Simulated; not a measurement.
**CdF2: stress in a strained cell**

Aim: deform CdF2 (equal xx and yy strain of +1 %) and compute stress, forces and field gradients with LAPW, PAW and all-electron datasets made for the crystal.

Program: an electronic-structure code. Level of theory: DFT LDA, scalar-relativistic. These are calculated values, not measurements.

### Step 1. The structure to begin with

The structure is cubic, space group Fm-3m (No. 225). Conventional cell: a = 5.388 Å, b = 5.388 Å, c = 5.388 Å, α = 90.00°, β = 90.00°, γ = 90.00°. Around Cd (site symmetry m-3m) lie 8 F at 2.33 Å. F (site symmetry -43m) has 4 Cd at 2.33 Å as nearest neighbours.

As a file:

```cif
data_structure
_symmetry_space_group_name_H-M 'P 1'
_symmetry_Int_Tables_number 1
_cell_length_a 3.8099
_cell_length_b 3.8099
_cell_length_c 3.8099
_cell_angle_alpha 60.000
_cell_angle_beta 60.000
_cell_angle_gamma 60.000
_cell_volume 39.10
loop_
_atom_site_label
_atom_site_type_symbol
_atom_site_fract_x
_atom_site_fract_y
_atom_site_fract_z
_atom_site_occupancy
Cd1 Cd 0.00000 0.00000 0.00000 1
F1 F 0.25000 0.25000 0.25000 1
F2 F 0.75000 0.75000 0.75000 1
```

Atoms are numbered in the order of the input: Cd1, F2, F3.

### Step 2. The deformed structure

Space group Fm-3m before, I4/mmm after.

### Step 3. LAPW, all electrons

The input, input.yaml:

```yaml
crystal:
  lattice:
    - [0.0, 2.72094, 2.694]
    - [2.72094, 0.0, 2.694]
    - [2.72094, 2.72094, 0.0]
  atoms:
    - { symbol: Cd, position: [0.0, 0.0, 0.0] }
    - { symbol: F, position: [0.25, 0.25, 0.25] }
    - { symbol: F, position: [0.75, 0.75, 0.75] }
kpoints:
  mp_grid: { grid: [8, 8, 8] }
  band_path:
    path:
      - [0.0, 0.0, 0.0]
      - [0.0, 0.5, 0.5]
      - [0.25, 0.75, 0.5]
      - [0.0, 0.5, 0.0]
      - [0.0, 0.0, 0.0]
      - [0.5, 0.5, 0.0]
      - [0.3775125, 0.6224875, 0.0]
      - [-0.3775125, 0.3775125, 0.0]
      - [0.0, 0.0, 0.0]
    npoints: 5
scf:
  occupations: { method: fermi_dirac, width: 0.02 }
hamiltonian:
  xc: lda
  pseudopotentials: { kind: all_electron, lapw: { basis_error: 0.001 } }
output:
  forces: true
  stress: true
  eigenvalues: true
```

Run with:

```
> dft run input.yaml --threads 1 --pin off --max-ram 4096MiB --backend cpu --events-out ev --progress --plain --runs-dir out
```

The log of the run, shortened:

```text
LAPW: plane waves up to 9.043 Å⁻¹, error target 1.0e-3 eV per atom; small_component_spin mean_spin; F in spheres of 1.057 Å, 7 of its electrons in bands, Dirac shells []; Cd in spheres of 1.292 Å, 30 of its electrons in bands, Dirac shells []
[...]
Pseudopotentials: kind: all_electron
Pseudopotential: Cd, LAPW, valence charge 30, Koelling and Harmon's equation, gaussian nucleus
Pseudopotential: F, LAPW, valence charge 7, Koelling and Harmon's equation, gaussian nucleus
Functional definition: SPW92
[...]
Crystal: 3 atoms, lattice volume = 39.890 Å³
Basis set: ecut = 311.597514869237 eV, 531 PW (Γ), exchange–correlation at level 2
Bands: 27, of which v1, the nominal top of the filled ones, is band 22 counted from 1 (21 counted from 0)
Symmetry: 16 space group operations
Space group: I4/mmm (ITA 139), of the structure as read, at distance tolerance 3.4e-5 Å
k-points: 59 of 512
[...]
SCF iter   1: F=—  HF=-157509.936936 eV  |F-HF|=—  |Δ(HF+E_count)|=         —  Δρ=6.20e-2  dr2=2.01e0  ethr=4.56e-3  ⟨swp⟩=2.0  Hψ=9906  notcnv=0
[...]
SCF iter   8: F=-157508.364325 eV  HF=-157508.364325 eV  |F-HF|=4.69e-8  |Δ(HF+E_count)|=   9.64e-7  Δρ=8.06e-6  dr2=3.41e-8  ethr=4.62e-9  ⟨swp⟩=2.0  Hψ=4543  notcnv=0
[...]
NSCF: frozen V_eff on 41 k-points
SCF converged after 8 iterations
Free energy (F): -157508.364325 eV
[...]
E sigma→0 (E₀):  -157508.364325 eV
Fermi energy:    7.723079 eV
[...]
--- Forces (eV/Å), atoms counted from 1 ---
  atom   1  Cd    -0.00000000     0.00000000     0.00000000
  atom   2  F     -0.00000000     0.00000000     0.00000000
  atom   3  F     -0.00000000     0.00000000     0.00000000
[...]
--- Stress (GPa, compression-positive) ---
       -7.908156       0.000000       0.000000
        0.000000      -7.908156       0.000000
        0.000000       0.000000      -6.798209
  P = ⅓ Tr σ = -7.5382 GPa (-75.382 kbar)
--- Band table (eV; the first three rows and the last of 59) ---
  k-point 0: bands = ["-379.5437", "-379.5411", "-379.5332", "-379.5332", "-379.5312", "-91.7875", "-52.9771", "-52.9733", "-52.9733", "-14.0132", "-12.8981", "0.7791", "0.7791", "0.7830", "1.9734", "1.9789", "5.3446", "5.3446", "5.4293", "5.8168", "5.8467", "5.8467", "9.0633", "18.5385", [...]
[...]
```

It took 27 s on 1 thread of Arm Neoverse V2, shared host; peak memory 0.41 GiB.

This run gives: pressure -7.54 GPa; gap 2.72 eV.

### Step 4. PAW on the default files

The input, input.yaml:

```yaml
crystal:
  lattice:
    - [0.0, 2.72094, 2.694]
    - [2.72094, 0.0, 2.694]
    - [2.72094, 2.72094, 0.0]
  atoms:
    - { symbol: Cd, position: [0.0, 0.0, 0.0] }
    - { symbol: F, position: [0.25, 0.25, 0.25] }
    - { symbol: F, position: [0.75, 0.75, 0.75] }
kpoints:
  mp_grid: { grid: [8, 8, 8] }
scf:
  occupations: { method: fermi_dirac, width: 0.02 }
hamiltonian:
  xc: lda
  pseudopotentials: { kind: paw }
output:
  forces: true
  stress: true
  eigenvalues: true
  efg: { contact_densities: true }
```

Run with:

```
> dft run input.yaml --threads 1 --pin off --max-ram 4096MiB --backend cpu --events-out ev --progress --plain --runs-dir out
```

The log of the run, shortened:

```text
Cd: output.efg is read without spin–orbit coupling, which moves field gradients at and beside such atoms by some per cent and up to a factor of two; PAW files take it under magnetization.noncollinear and magnetization.spin_orbit
[...]
Pseudopotentials: kind: paw
Pseudopotential: Cd, paw, valence charge 20, recommended cutoff 420 eV (normal)
Pseudopotential: F, paw, valence charge 7, recommended cutoff 420 eV (normal)
Functional definition: SPW92
[...]
Crystal: 3 atoms, lattice volume = 39.890 Å³
Basis set: ecut = 420 eV, 749 PW (Γ)
Bands: 21, of which v1, the nominal top of the filled ones, is band 17 counted from 1 (16 counted from 0)
Symmetry: 16 space group operations
Space group: I4/mmm (ITA 139), of the structure as read, at distance tolerance 3.4e-5 Å
k-points: 59 of 512
[...]
       -7.931793       0.000000       0.000000
        0.000000      -7.931793       0.000000
        0.000000       0.000000      -6.817965
  P = ⅓ Tr σ = -7.5605 GPa (-75.605 kbar)
--- PAW observables at the nuclei: V_zz in 10²¹ V/m², potentials from the cell's mean, atoms counted from 1 ---
  atom   1  Cd V_zz =    +0.247470   η = 0.0000   by run symmetry: allowed
            electrostatic potential = -7705.648177 V   contact ρ = 1031642.802396 e/Å³
  atom   2  F  V_zz =    -0.287355   η = 0.0000   by run symmetry: allowed
            electrostatic potential = -739.514386 V   contact ρ = 3086.016225 e/Å³
  atom   3  F  V_zz =    -0.287355   η = 0.0000   by run symmetry: allowed
            electrostatic potential = -739.514386 V   contact ρ = 3086.016225 e/Å³
--- Band table (eV; the first three rows and the last of 59) ---
  k-point 0: bands = ["-92.4579", "-53.6360", "-53.6319", "-53.6319", "-14.6502", "-13.5332", "0.1417", "0.1417", "0.1457", "1.3333", "1.3386", "4.7075", "4.7075", "4.7920", "5.1777", "5.2078", "5.2078", "8.4379", "17.9040", "17.9287", "17.9287"]
[...]
```

Run time: 3.4 s. Hardware: 1 thread of Arm Neoverse V2, shared host; peak memory 0.35 GiB.

In short: pressure -7.56 GPa; gap on the k mesh 2.73 eV; Vzz Cd1 0.25 (η = 0.00), F2 -0.29 (η = 0.00) (10²¹ V/m²).

### Step 5. All-electron PAW on datasets made for the crystal

input.yaml: that of step 4 with these lines changed.

```diff
@@ -15,3 +15,3 @@
   xc: lda
-  pseudopotentials: { kind: paw }
+  pseudopotentials: { kind: all_electron, datasets: crystal }
 output:
```

Run with:

```
> dft run input.yaml --threads 1 --pin off --max-ram 4096MiB --backend cpu --events-out ev --progress --plain --runs-dir out
```

The log of the run, shortened:

```text
[...]
Cd: output.efg is read without spin–orbit coupling, which moves field gradients at and beside such atoms by some per cent and up to a factor of two; PAW files take it under magnetization.noncollinear and magnetization.spin_orbit
[...]
Pseudopotentials: kind: all_electron
Pseudopotential: Cd, paw, valence charge 20, recommended cutoff 320 eV (normal), Koelling and Harmon's equation, gaussian nucleus
Pseudopotential: F, paw, valence charge 7, recommended cutoff 320 eV (normal), Koelling and Harmon's equation, gaussian nucleus
Functional definition: SPW92
[...]
Crystal: 3 atoms, lattice volume = 39.890 Å³
Basis set: ecut = 320 eV, 531 PW (Γ)
Bands: 17, of which v1, the nominal top of the filled ones, is band 13 counted from 1 (12 counted from 0)
Symmetry: 16 space group operations
Space group: I4/mmm (ITA 139), of the structure as read, at distance tolerance 3.4e-5 Å
[...]
       -7.910207       0.000000       0.000000
        0.000000      -7.910207       0.000000
        0.000000       0.000000      -6.800263
  P = ⅓ Tr σ = -7.5402 GPa (-75.402 kbar)
  It holds what live shells' own plane waves past their cutoff add
--- PAW observables at the nuclei: V_zz in 10²¹ V/m², potentials from the cell's mean, atoms counted from 1 ---
  atom   1  Cd V_zz =    +0.245998   η = 0.0000   by run symmetry: allowed
            electrostatic potential = -7701.443873 V   contact ρ = 1031599.682101 e/Å³
  atom   2  F  V_zz =    -0.286507   η = 0.0000   by run symmetry: allowed
            electrostatic potential = -737.472945 V   contact ρ = 3087.006368 e/Å³
  atom   3  F  V_zz =    -0.286507   η = 0.0000   by run symmetry: allowed
            electrostatic potential = -737.472945 V   contact ρ = 3087.006368 e/Å³
--- Band table (eV; the first three rows and the last of 59) ---
  k-point 0: bands = ["-14.0130", "-12.8978", "0.7790", "0.7790", "0.7829", "1.9735", "1.9791", "5.3448", "5.3448", "5.4296", "5.8169", "5.8468", "5.8468", "9.0633", "18.5385"]
[...]
```

It took 11 s on 1 thread of Arm Neoverse V2, shared host; peak memory 0.56 GiB.

Read from it: pressure -7.54 GPa; gap on the k mesh 2.72 eV; Vzz Cd1 0.25 (η = 0.00), F2 -0.29 (η = 0.00) (10²¹ V/m²).

### Step 6. Side by side

Stress (GPa, compression positive):

| method | xx | yy | zz | yz | xz | xy |
| --- | --- | --- | --- | --- | --- | --- |
| LAPW | -7.91 | -7.91 | -6.80 | 0.00 | 0.00 | 0.00 |
| PAW | -7.93 | -7.93 | -6.82 | 0.00 | 0.00 | 0.00 |
| crystal datasets | -7.91 | -7.91 | -6.80 | 0.00 | 0.00 | 0.00 |

| method | pressure (GPa) | gap on the k mesh (eV) | Vzz Cd1 (10²¹ V/m²) | Vzz F2 (10²¹ V/m²) | SCF cycles, all passes |
| --- | --- | --- | --- | --- | --- |
| LAPW | -7.54 | 2.72 | – | – | 8 |
| PAW | -7.56 | 2.73 | 0.25 | -0.29 | 6 |
| crystal datasets | -7.54 | 2.72 | 0.25 | -0.29 | 9 |

### Step 7. What came out

| quantity | value |
| --- | --- |
| pressure | LAPW -7.54, PAW -7.56, crystal datasets -7.54 GPa |
| largest shear or deviatoric stress (LAPW) | 0.74 GPa |

**Reading.** The largest part of the stress beyond the pressure is 0.74 GPa in size, in the zz component; the atoms are carried along and not relaxed. No run of the undeformed cell stands beside it, so the pressure holds what the given cell had before the change. PAW: stress within 0.02 GPa of LAPW. Crystal datasets: stress within 0.01 GPa of LAPW.
